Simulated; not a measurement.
# C: compression at zero temperature, part 2 of 4

Aim: relax C at pressures from -3 to 60 GPa within the symmetry of the start, and follow volume, cell shape and gap.

DFT LDA, scalar-relativistic, plane waves, PAW. Earlier steps stand in the parts before.

### Step 4. Target pressure 3 GPa

Input file input.yaml:

```yaml
crystal:
  lattice:
    - [2.0974061585, -1.2109492163, -0.0114885654]
    - [2.0974061585, 1.2109492163, -0.0114885654]
    - [-1.3785942903, 0.0, 3.3059477976]
  atoms:
    - { symbol: C, position: [0.8333830096, 0.8333830096, 0.0001497828] }
    - { symbol: C, position: [0.1666169904, 0.1666169904, 0.9998502172] }
basis:
  ecutwfc: 420
kpoints:
  mp_grid: { grid: [14, 14, 8] }
hamiltonian:
  xc: lda
scf:
  occupations: { method: gaussian, width: 0.02 }
output:
  forces: true
  stress: true
  eigenvalues: true
relax:
  adjacent_minimum: "off"
  f_tol: 0.008
  max_steps: 50
  cell: { stress_tol: 0.08, p_target: 3.0 }
```

Run with:

```console
$ dft run input.yaml --threads 1 --pin off --max-ram 2560MiB --backend cpu --events-out ev --progress --plain --runs-dir out
```

What it wrote:

```text
Warning: RAYON_NUM_THREADS=1 ignored (pool sized by the plan → 1); use --threads N
Engine: dft, x86_64-unknown-linux-gnu
Pseudopotentials: kind: paw
Pseudopotential: C, paw, valence charge 4, recommended cutoff 420 eV (normal), C.paw
Functional definition: SPW92
  exchange = slater_x
  correlation = pw_c
Crystal: 2 atoms, lattice volume = 16.755 Å³
Basis set: ecut = 420 eV, 299 PW (Γ)
Bands: 8, of which v1, the nominal top of the filled ones, is band 4 counted from 1 (3 counted from 0)
Symmetry: 4 space group operations
Space group: C2/m (ITA 12), of the structure as read, at distance tolerance 2.6e-5 Å
k-points: 429 of 1568
Non-local potential: C, projectors of the file, l = 0: 2, l = 1: 2, l = 2: 1
PAW form: soft (Blöchl's): semilocal exchange-correlation on the pseudo side does not see the compensation charge
PAW frozen core: C, regenerated for the run's functional, and the local potential with it (the file was generated under x = pbe(κ = 0.804, μ = 0.2195149727645171), c = pbe(β = 0.06672455060314922))
PAW one-centre angular grid: C, 110 points (default); XC on 64 Gauss nodes
Initial density: superposition of atomic densities (neutral atoms: chi_scale 0, normalization atom), corrected by the library's trained network
Initial wavefunctions: pseudopotential atomic-orbital guess
Functional: x = slater, c = lda
SCF iter   1: F=—  HF=-485.954768 eV  |F-HF|=—  |Δ(HF+E_count)|=         —  Δρ=5.85e-3  dr2=2.12e-3  ethr=1.77e-3  ⟨swp⟩=4.9  Hψ=22823  notcnv=0
preconditioner: auto → none  [insulator: Δε(μ)=0.656 eV  Ē_g=18.720 eV  σ=0.020 eV  W_gap=1.00  n_scr=2 (ndim 8)  ℏωp=25.7 eV  f_vac=0.000  D(μ)=0.00/eV (n_scr^D=0)  ε∞_Penn≈2.9]
SCF iter   2: F=—  HF=-485.954742 eV  |F-HF|=—  |Δ(HF+E_count)|=   2.63e-5  Δρ=2.82e-3  dr2=4.82e-4  ethr=2.65e-5  ⟨swp⟩=2.3  Hψ=7720  notcnv=0
SCF iter   3: F=—  HF=-485.954666 eV  |F-HF|=—  |Δ(HF+E_count)|=   7.54e-5  Δρ=1.73e-4  dr2=6.33e-6  ethr=6.03e-6  ⟨swp⟩=1.0  Hψ=3432  notcnv=0
SCF iter   4: F=—  HF=-485.954663 eV  |F-HF|=—  |Δ(HF+E_count)|=   3.15e-6  Δρ=6.00e-5  dr2=7.85e-7  ethr=7.91e-8  ⟨swp⟩=2.3  Hψ=5187  notcnv=0
iter 5 did not close the SCF: its close was put off for the readings that it lacked (scf_convergence_deferred on its scf_iter line)
SCF iter   5: F=-485.954663 eV  HF=-485.954663 eV  |F-HF|=1.89e-9  |Δ(HF+E_count)|=   3.41e-7  Δρ=6.05e-6  dr2=3.99e-9  ethr=9.81e-9  ⟨swp⟩=2.4  Hψ=5076  notcnv=0
SCF iter   6: F=-485.954663 eV  HF=-485.954663 eV  |F-HF|=3.07e-10  |Δ(HF+E_count)|=   1.09e-9  Δρ=1.95e-6  dr2=4.76e-10  ethr=4.98e-11  ⟨swp⟩=2.0  Hψ=10880  notcnv=0
SCF 1 converged in 6 iterations: F = -485.954663 eV  dr2 = 4.76e-10
relax step   1: F+E_penalty+E_count = -485.95466267 eV  Δ(F+E_penalty+E_count) = +0.000e0 eV  max|allowed force component| = 6.458e-4 eV/Å  Δτ_max = 0.0000 Å  P = +8.704 GPa  Ω = 16.755 Å³  (6 SCF iters, dr2 threshold 1.00e-7 eV, accepted)
[... 13 lines left out ...]
relax step   2: F+E_penalty+E_count = -485.96091737 eV  Δ(F+E_penalty+E_count) = -6.255e-3 eV  max|allowed force component| = 1.531e-2 eV/Å  Δτ_max = 0.0000 Å  P = +5.124 GPa  Ω = 16.171 Å³  energy of the carried Pulay correction = +3.259e-3 eV  (6 SCF iters, dr2 threshold 2.00e-7 eV, accepted)
[... 30 lines left out ...]
relax step   4: F+E_penalty+E_count = -485.96224030 eV  Δ(F+E_penalty+E_count) = -3.206e-4 eV  max|allowed force component| = 3.910e-4 eV/Å  Δτ_max = 0.0001 Å  P = +2.986 GPa  Ω = 16.206 Å³  energy of the carried Pulay correction = +3.154e-3 eV  (7 SCF iters, dr2 threshold 5.14e-8 eV, accepted)
[... 26 lines left out ...]
relax step   6: F+E_penalty+E_count = -485.95903650 eV  Δ(F+E_penalty+E_count) = +1.260e-3 eV  max|allowed force component| = 1.053e-3 eV/Å  Δτ_max = 0.0001 Å  P = +2.981 GPa  Ω = 16.101 Å³  energy of the carried Pulay correction = +5.321e-4 eV  (6 SCF iters, dr2 threshold 2.00e-7 eV, accepted)
[... 10 lines left out ...]
relax step   7: F+E_penalty+E_count = -485.95851595 eV  Δ(F+E_penalty+E_count) = +5.206e-4 eV  max|allowed force component| = 1.027e-3 eV/Å  Δτ_max = 0.0000 Å  P = +2.956 GPa  Ω = 16.101 Å³  stress off target by 7.00e-2 GPa  SCF on the basis re-selected at this cell (its energy is not comparable with the rows above)  (6 SCF iters)
[... 1 line left out ...]
SCF converged after 6 iterations
Free energy (F): -485.958516 eV
Harris-Foulkes:  -485.958516 eV  (|F-HF|=3.41e-13)
Internal energy: -485.958516 eV  (E = F + TS)
E sigma→0 (E₀):  -485.958516 eV
Fermi energy:    7.849026 eV
--- Per-component energies (eV) ---
  E_band       = -11.078397
  E_kinetic    = 183.690965
  E_local      = -275.266822  (includes V_loc(G=0)·N_el)
  E_nonlocal   = 57.276452
  E_hartree    = 78.823635
  E_xc         = -95.583808
  E_vxc        = -118.863492  (∫ρ·V_xc dr)
  E_paw        = -183.976983  (= ΣΔE_a)
  E_vpaw       = -15.562799  (= ΣTr[D̂ρ^β])
  E_aug_tail   = 0.000020  (compensation charges beyond the density's cutoff)
  E_ewald      = -251.047639
  E_core_change = 0.125665  (= ΣΔE_core)
  E_smearing   = -0.000000  (= −TS)
  E_closure    = -0.000000  (closes the sum)
  Σ components = -485.958516   (vs F -485.958516, Δ=0.00e0)
--- Forces (eV/Å), atoms counted from 1 ---
  atom   1  C      0.00102665    -0.00000000     0.00098091
  atom   2  C     -0.00102665     0.00000000    -0.00098091
  max |Σ_I F_I| component: 0.00e0 eV/Å
--- Stress (GPa, compression-positive) ---
        2.965506      -0.000000      -0.003991
       -0.000000       2.973332      -0.000000
       -0.003991      -0.000000       2.930446
  P = ⅓ Tr σ = 2.9564 GPa (29.564 kbar)
--- Band table (eV; the first three rows and the last of 429) ---
  k-point 0: bands = ["-12.0203", "1.4771", "4.8180", "4.8197", "12.2826", "16.3512", "16.3552", "19.3128"]
  k-point 1: bands = ["-11.9493", "0.9590", "4.8135", "4.8152", "13.2309", "16.3406", "16.3447", "19.3595"]
  k-point 2: bands = ["-11.7690", "-0.1098", "4.7998", "4.8015", "15.5468", "16.3066", "16.3106", "19.4758"]
  k-point 428: bands = ["-6.4403", "-5.6342", "1.3652", "5.8962", "9.8585", "15.9232", "19.8802", "20.5951"]
--- Relaxed structure (5 steps of the walk, 5 accepted, 2 SCFs on fresh bases) ---
  F+E_penalty+E_count = -485.95851595 eV   max|allowed force component| = 1.027e-3 eV/Å   (the final SCF, on the basis selected at the relaxed cell)
  cell:  # Å, volume = 16.1014 Å³
    - [2.112499292564408, -1.2196015668278952, -0.012149992037265994]
    - [2.112499292564408, 1.2196015668278952, -0.012149992037265966]
    - [-1.3905059299037934, 3.845380312313894e-17, 3.1327672641836526]
  atoms:
    - { symbol: C, position: [0.8334341936019367, 0.8334341936019367, 0.0003269838776618428] }
    - { symbol: C, position: [0.16656580639806323, 0.1665658063980633, 0.9996730161223383] }
```

Wall time 25 s (1 thread of Oxide Virtual Turin-like (Zen 5), shared host); peak memory 0.4 GiB.

Relaxation path:

```
step  energy from step 1 (eV/cell)  largest force component (eV/Å)  pressure (GPa)  volume (Å³)
   1                        0.0000                          0.0006            8.70        16.75
   2                       -0.0063                          0.0153            5.12        16.17
   3                       -0.0073                          0.0027            3.11        16.18
   4                       -0.0076                          0.0004            2.99        16.21
   5                       -0.0056                          0.0004            2.80        16.21
   6                       -0.0044                          0.0011            2.98        16.10
   7                       -0.0039                          0.0010            2.96        16.10
```

Step 1 is the start. Steps 5, 7 each repeat the geometry before them on a plane-wave basis chosen anew, so the energy can jump there without any move.

Lengths and angles in the start's conventional setting:

«Before» is this run's own start.

|  | before | after | change |
| --- | --- | --- | --- |
| a (Å) | 2.422 | 2.439 | +0.7 % |
| b (Å) | 2.422 | 2.439 | +0.7 % |
| c (Å) | 9.895 | 9.374 | -5.3 % |
| α (°) | 90.02 | 90.00 | 0.0 % |
| β (°) | 89.98 | 90.00 | 0.0 % |
| volume (Å³/atom) | 8.38 | 8.05 | -3.9 % |
| shortest distance (Å) | 1.398 | 1.408 | +0.7 % |
| space group (0.01 Å) | R-3m | R-3m | same |

### Step 5. Band edges over the zone at 3 GPa

Input file input.yaml:

```yaml
crystal:
  lattice:
    - [2.1124992926, -1.2196015668, -0.012149992]
    - [2.1124992926, 1.2196015668, -0.012149992]
    - [-1.3905059299, 0.0, 3.1327672642]
  atoms:
    - { symbol: C, position: [0.8334341936, 0.8334341936, 0.0003269839] }
    - { symbol: C, position: [0.1665658064, 0.1665658064, 0.9996730161] }
basis:
  ecutwfc: 420
kpoints:
  mp_grid: { grid: [14, 14, 8] }
  band_path: { path: [VBM, CBM], npoints: 2 }
hamiltonian:
  xc: lda
scf:
  occupations: { method: gaussian, width: 0.02 }
output:
  forces: true
  stress: true
  eigenvalues: true
checkpoint:
  read: start.run
  write: ck
  compress: false
  write_wavefunctions: false
  write_every: 100000
```

Run with:

```console
$ dft run input.yaml --threads 1 --pin off --max-ram 2560MiB --backend cpu --events-out ev --progress --plain --runs-dir out
```

What it wrote, shortened:

```text
Warning: RAYON_NUM_THREADS=1 ignored (pool sized by the plan → 1); use --threads N
[...]
[... 3 set-up lines as earlier in the session ...]
[...]
Crystal: 2 atoms, lattice volume = 16.101 Å³
Basis set: ecut = 420 eV, 305 PW (Γ)
Bands: 8, of which v1, the nominal top of the filled ones, is band 4 counted from 1 (3 counted from 0)
[... 1 set-up line as earlier in the session ...]
[...]
--- Forces (eV/Å), atoms counted from 1 ---
  atom   1  C      0.00102631     0.00000000     0.00098132
  atom   2  C     -0.00102631     0.00000000    -0.00098132
[...]
--- Stress (GPa, compression-positive) ---
        2.965941       0.000000      -0.003993
        0.000000       2.973761       0.000000
       -0.003993       0.000000       2.930517
  P = ⅓ Tr σ = 2.9567 GPa (29.567 kbar)
--- Band table (eV; the first three rows and the last of 429) ---
  k-point 0: bands = ["-12.0203", "1.4771", "4.8181", "4.8198", "12.2826", "16.3512", "16.3553", "19.3129"]
[...]
```

Run time: 7.1 s. Hardware: 1 thread of Oxide Virtual Turin-like (Zen 5), shared host; peak memory 0.37 GiB.

The edges found: valence top at (0.364, -0.302, 0.221), conduction bottom at (0.364, -0.302, 0.221), gap 0.000 eV.

### Step 6. Target pressure 8 GPa

Input file input.yaml:

```yaml
crystal:
  lattice:
    - [2.0569104567, -1.1875086655, -0.0118302741]
    - [2.0569104567, 1.1875086655, -0.0118302741]
    - [-1.3539158083, 0.0, 3.0503308412]
  atoms:
    - { symbol: C, position: [0.8334341936, 0.8334341936, 0.0003269839] }
    - { symbol: C, position: [0.1665658064, 0.1665658064, 0.9996730161] }
basis:
  ecutwfc: 420
kpoints:
  mp_grid: { grid: [14, 14, 8] }
hamiltonian:
  xc: lda
scf:
  occupations: { method: gaussian, width: 0.02 }
output:
  forces: true
  stress: true
  eigenvalues: true
relax:
  adjacent_minimum: "off"
  f_tol: 0.008
  max_steps: 50
  cell: { stress_tol: 0.08, p_target: 8.0 }
```

Run with:

```console
$ dft run input.yaml --threads 1 --pin off --max-ram 2560MiB --backend cpu --events-out ev --progress --plain --runs-dir out
```

What it wrote:

```text
Warning: RAYON_NUM_THREADS=1 ignored (pool sized by the plan → 1); use --threads N
[... 6 set-up lines as earlier in the session ...]
Crystal: 2 atoms, lattice volume = 14.863 Å³
Basis set: ecut = 420 eV, 275 PW (Γ)
Bands: 8, of which v1, the nominal top of the filled ones, is band 4 counted from 1 (3 counted from 0)
[... 1 set-up line as earlier in the session ...]
Space group: C2/m (ITA 12), of the structure as read, at distance tolerance 2.5e-5 Å
k-points: 429 of 1568
[... 7 set-up lines as earlier in the session ...]
SCF iter   1: F=—  HF=-485.828593 eV  |F-HF|=—  |Δ(HF+E_count)|=         —  Δρ=6.44e-3  dr2=3.72e-3  ethr=1.77e-3  ⟨swp⟩=5.1  Hψ=22866  notcnv=0
preconditioner: auto → none  [insulator: Δε(μ)=0.370 eV  Ē_g=19.588 eV  σ=0.020 eV  W_gap=1.00  n_scr=2 (ndim 8)  ℏωp=27.2 eV  f_vac=0.000  D(μ)=0.00/eV (n_scr^D=0)  ε∞_Penn≈2.9]
SCF iter   2: F=—  HF=-485.828025 eV  |F-HF|=—  |Δ(HF+E_count)|=   5.67e-4  Δρ=3.00e-3  dr2=5.13e-4  ethr=4.65e-5  ⟨swp⟩=2.4  Hψ=8851  notcnv=0
SCF iter   3: F=—  HF=-485.827963 eV  |F-HF|=—  |Δ(HF+E_count)|=   6.19e-5  Δρ=4.98e-4  dr2=1.55e-5  ethr=6.42e-6  ⟨swp⟩=1.0  Hψ=3432  notcnv=0
SCF iter   4: F=—  HF=-485.827963 eV  |F-HF|=—  |Δ(HF+E_count)|=   3.75e-7  Δρ=2.62e-5  dr2=4.43e-8  ethr=1.93e-7  ⟨swp⟩=1.9  Hψ=4615  notcnv=0
iter 5 did not close the SCF: its close was put off for the readings that it lacked (scf_convergence_deferred on its scf_iter line)
SCF iter   5: F=-485.827963 eV  HF=-485.827963 eV  |F-HF|=2.37e-10  |Δ(HF+E_count)|=  1.52e-11  Δρ=3.24e-6  dr2=6.23e-10  ethr=5.53e-10  ⟨swp⟩=2.2  Hψ=4961  notcnv=0
SCF iter   6: F=-485.827963 eV  HF=-485.827963 eV  |F-HF|=9.21e-12  |Δ(HF+E_count)|=  7.32e-11  Δρ=7.21e-7  dr2=3.11e-11  ethr=7.79e-12  ⟨swp⟩=1.7  Hψ=10179  notcnv=0
SCF 1 converged in 6 iterations: F = -485.827963 eV  dr2 = 3.11e-11
relax step   1: F+E_penalty+E_count = -485.82796279 eV  Δ(F+E_penalty+E_count) = +0.000e0 eV  max|allowed force component| = 6.983e-3 eV/Å  Δτ_max = 0.0000 Å  P = +32.566 GPa  Ω = 14.863 Å³  (6 SCF iters, dr2 threshold 1.00e-7 eV, accepted)
[... 14 lines left out ...]
relax step   2: F+E_penalty+E_count = -485.89415598 eV  Δ(F+E_penalty+E_count) = -6.619e-2 eV  max|allowed force component| = 5.490e-2 eV/Å  Δτ_max = 0.0000 Å  P = +16.816 GPa  Ω = 14.651 Å³  energy of the carried Pulay correction = +1.848e-3 eV  (6 SCF iters, dr2 threshold 2.00e-7 eV, accepted)
[... 26 lines left out ...]
relax step   4: F+E_penalty+E_count = -485.92597624 eV  Δ(F+E_penalty+E_count) = +8.513e-3 eV  max|allowed force component| = 7.188e-3 eV/Å  Δτ_max = 0.0007 Å  P = +7.917 GPa  Ω = 15.140 Å³  energy of the carried Pulay correction = -7.168e-4 eV  (6 SCF iters, dr2 threshold 2.00e-7 eV, accepted)
[... 30 lines left out ...]
relax step   6: F+E_penalty+E_count = -485.92564113 eV  Δ(F+E_penalty+E_count) = +2.910e-4 eV  max|allowed force component| = 1.207e-3 eV/Å  Δτ_max = 0.0000 Å  P = +8.001 GPa  Ω = 15.132 Å³  energy of the carried Pulay correction = -6.758e-4 eV  (7 SCF iters, dr2 threshold 3.96e-8 eV, accepted)
[... 29 lines left out ...]
relax step   8: F+E_penalty+E_count = -485.92655284 eV  Δ(F+E_penalty+E_count) = +6.095e-4 eV  max|allowed force component| = 5.532e-4 eV/Å  Δτ_max = 0.0000 Å  P = +7.993 GPa  Ω = 15.118 Å³  energy of the carried Pulay correction = +9.036e-5 eV  (7 SCF iters, dr2 threshold 2.00e-7 eV, accepted)
[... 14 lines left out ...]
relax step   9: F+E_penalty+E_count = -485.92647147 eV  Δ(F+E_penalty+E_count) = +8.137e-5 eV  max|allowed force component| = 5.443e-4 eV/Å  Δτ_max = 0.0000 Å  P = +7.990 GPa  Ω = 15.118 Å³  stress off target by 1.28e-2 GPa  SCF on the basis re-selected at this cell (its energy is not comparable with the rows above)  (7 SCF iters)
[... 1 line left out ...]
SCF converged after 7 iterations
Free energy (F): -485.926471 eV
Harris-Foulkes:  -485.926471 eV  (|F-HF|=5.68e-14)
Internal energy: -485.926471 eV  (E = F + TS)
E sigma→0 (E₀):  -485.926471 eV
Entropy (-TS):   -0.000000 eV (-0.000 meV/atom)
Fermi energy:    8.657849 eV
--- Per-component energies (eV) ---
  E_band       = -5.020819
  E_kinetic    = 184.611092
  E_local      = -250.134446  (includes V_loc(G=0)·N_el)
  E_nonlocal   = 57.472852
  E_hartree    = 68.974485
  E_xc         = -95.894025
  E_vxc        = -119.266367  (∫ρ·V_xc dr)
  E_paw        = -184.055309  (= ΣΔE_a)
  E_vpaw       = -15.652938  (= ΣTr[D̂ρ^β])
  E_aug_tail   = 0.000021  (compensation charges beyond the density's cutoff)
  E_ewald      = -267.026806
  E_core_change = 0.125665  (= ΣΔE_core)
  E_smearing   = -0.000000  (= −TS)
  E_closure    = -0.000000  (closes the sum)
  Σ components = -485.926471   (vs F -485.926471, Δ=0.00e0)
--- Forces (eV/Å), atoms counted from 1 ---
  atom   1  C     -0.00049457     0.00000000     0.00054428
  atom   2  C      0.00049457     0.00000000    -0.00054428
  max |Σ_I F_I| component: 1.08e-19 eV/Å
--- Stress (GPa, compression-positive) ---
        7.990046       0.000000      -0.002605
        0.000000       7.987232      -0.000000
       -0.002605      -0.000000       7.992991
  P = ⅓ Tr σ = 7.9901 GPa (79.901 kbar)
--- Band table (eV; the first three rows and the last of 429) ---
  k-point 0: bands = ["-11.4312", "2.6688", "5.6368", "5.6448", "13.7969", "17.2345", "17.2591", "20.1327"]
  k-point 1: bands = ["-11.3313", "1.9946", "5.6271", "5.6352", "14.9264", "17.2147", "17.2388", "20.1957"]
  k-point 2: bands = ["-11.0730", "0.6318", "5.6054", "5.6139", "17.1645", "17.1877", "17.6085", "20.3661"]
  k-point 428: bands = ["-5.7396", "-4.9470", "2.1736", "6.8502", "10.7488", "16.9744", "21.1502", "22.1021"]
--- Relaxed structure (7 steps of the walk, 7 accepted, 2 SCFs on fresh bases) ---
  F+E_penalty+E_count = -485.92647147 eV   max|allowed force component| = 5.443e-4 eV/Å   (the final SCF, on the basis selected at the relaxed cell)
  cell:  # Å, volume = 15.1179 Å³
    - [2.10567471628016, -1.2152640698000898, -0.013277270706029609]
    - [2.10567471628016, 1.2152640698000898, -0.013277270706029604]
    - [-1.3886637550223457, 6.2078525592434355e-19, 2.9626832809511683]
  atoms:
    - { symbol: C, position: [0.8335297931190975, 0.8335297931190975, 0.0007188300347069276] }
    - { symbol: C, position: [0.16647020688090244, 0.16647020688090244, 0.9992811699652935] }
```

Run time: 39 s. Hardware: 1 thread of Oxide Virtual Turin-like (Zen 5), shared host; peak memory 0.39 GiB.

Step by step:

| step | energy from step 1 (eV/cell) | largest force component (eV/Å) | pressure (GPa) | volume (Å³) |
| --- | --- | --- | --- | --- |
| 1 | 0.0000 | 0.0070 | 32.57 | 14.86 |
| 2 | -0.0662 | 0.0549 | 16.82 | 14.65 |
| 3 | -0.1065 | 0.0353 | 6.78 | 15.36 |
| 4 | -0.0980 | 0.0072 | 7.92 | 15.14 |
| 5 | -0.0980 | 0.0008 | 7.93 | 15.14 |
| 6 | -0.0977 | 0.0012 | 8.00 | 15.13 |
| 7 | -0.0992 | 0.0013 | 8.14 | 15.13 |
| 8 | -0.0986 | 0.0006 | 7.99 | 15.12 |
| 9 | -0.0985 | 0.0005 | 7.99 | 15.12 |

Step 1 is the start. Steps 7, 9 each repeat the geometry before them on a plane-wave basis chosen anew, so the energy can jump there without any move.

Lengths and angles in the start's conventional setting:

«Before» is this run's own start.

|  | before | after | change |
| --- | --- | --- | --- |
| a (Å) | 2.375 | 2.431 | +2.4 % |
| b (Å) | 2.375 | 2.431 | +2.4 % |
| c (Å) | 9.127 | 8.862 | -2.9 % |
| α (°) | 90.00 | 89.94 | -0.1 % |
| β (°) | 90.00 | 90.06 | +0.1 % |
| γ (°) | 120.00 | 120.02 | 0.0 % |
| volume (Å³/atom) | 7.43 | 7.56 | +1.7 % |
| shortest distance (Å) | 1.371 | 1.403 | +2.3 % |
| space group (0.01 Å) | R-3m | R-3m | same |

### Step 7. Band edges over the zone at 8 GPa

Input file input.yaml:

```yaml
crystal:
  lattice:
    - [2.1056747163, -1.2152640698, -0.0132772707]
    - [2.1056747163, 1.2152640698, -0.0132772707]
    - [-1.388663755, 0.0, 2.962683281]
  atoms:
    - { symbol: C, position: [0.8335297931, 0.8335297931, 0.00071883] }
    - { symbol: C, position: [0.1664702069, 0.1664702069, 0.99928117] }
basis:
  ecutwfc: 420
kpoints:
  mp_grid: { grid: [14, 14, 8] }
  band_path: { path: [VBM, CBM], npoints: 2 }
hamiltonian:
  xc: lda
scf:
  occupations: { method: gaussian, width: 0.02 }
output:
  forces: true
  stress: true
  eigenvalues: true
checkpoint:
  read: start.run
  write: ck
  compress: false
  write_wavefunctions: false
  write_every: 100000
```

Run with:

```console
$ dft run input.yaml --threads 1 --pin off --max-ram 2560MiB --backend cpu --events-out ev --progress --plain --runs-dir out
```

What it wrote, shortened:

```text
Warning: RAYON_NUM_THREADS=1 ignored (pool sized by the plan → 1); use --threads N
[...]
[... 3 set-up lines as earlier in the session ...]
[...]
Crystal: 2 atoms, lattice volume = 15.118 Å³
Basis set: ecut = 420 eV, 279 PW (Γ)
Bands: 8, of which v1, the nominal top of the filled ones, is band 4 counted from 1 (3 counted from 0)
[... 1 set-up line as earlier in the session ...]
[...]
WARN: the band path's VBM lies 0.001 eV over its CBM: any gap on the run's own k-points comes from their sampling
[...]
Entropy (-TS):   -0.000000 eV (-0.000 meV/atom)
Fermi energy:    8.657850 eV
[...]
--- Forces (eV/Å), atoms counted from 1 ---
  atom   1  C     -0.00049454     0.00000000     0.00054437
  atom   2  C      0.00049454     0.00000000    -0.00054437
[...]
--- Stress (GPa, compression-positive) ---
        7.990096       0.000000      -0.002605
        0.000000       7.987282       0.000000
       -0.002605       0.000000       7.992990
  P = ⅓ Tr σ = 7.9901 GPa (79.901 kbar)
--- Band table (eV; the first three rows and the last of 429) ---
  k-point 0: bands = ["-11.4312", "2.6688", "5.6368", "5.6448", "13.7969", "17.2345", "17.2591", "20.1327"]
[...]
```

Run time: 7.3 s. Hardware: 1 thread of Oxide Virtual Turin-like (Zen 5), shared host; peak memory 0.37 GiB.

A band crosses the Fermi level between the mesh points, so the gap seen on the mesh is not there.

(Continued in part 3 of 4.)
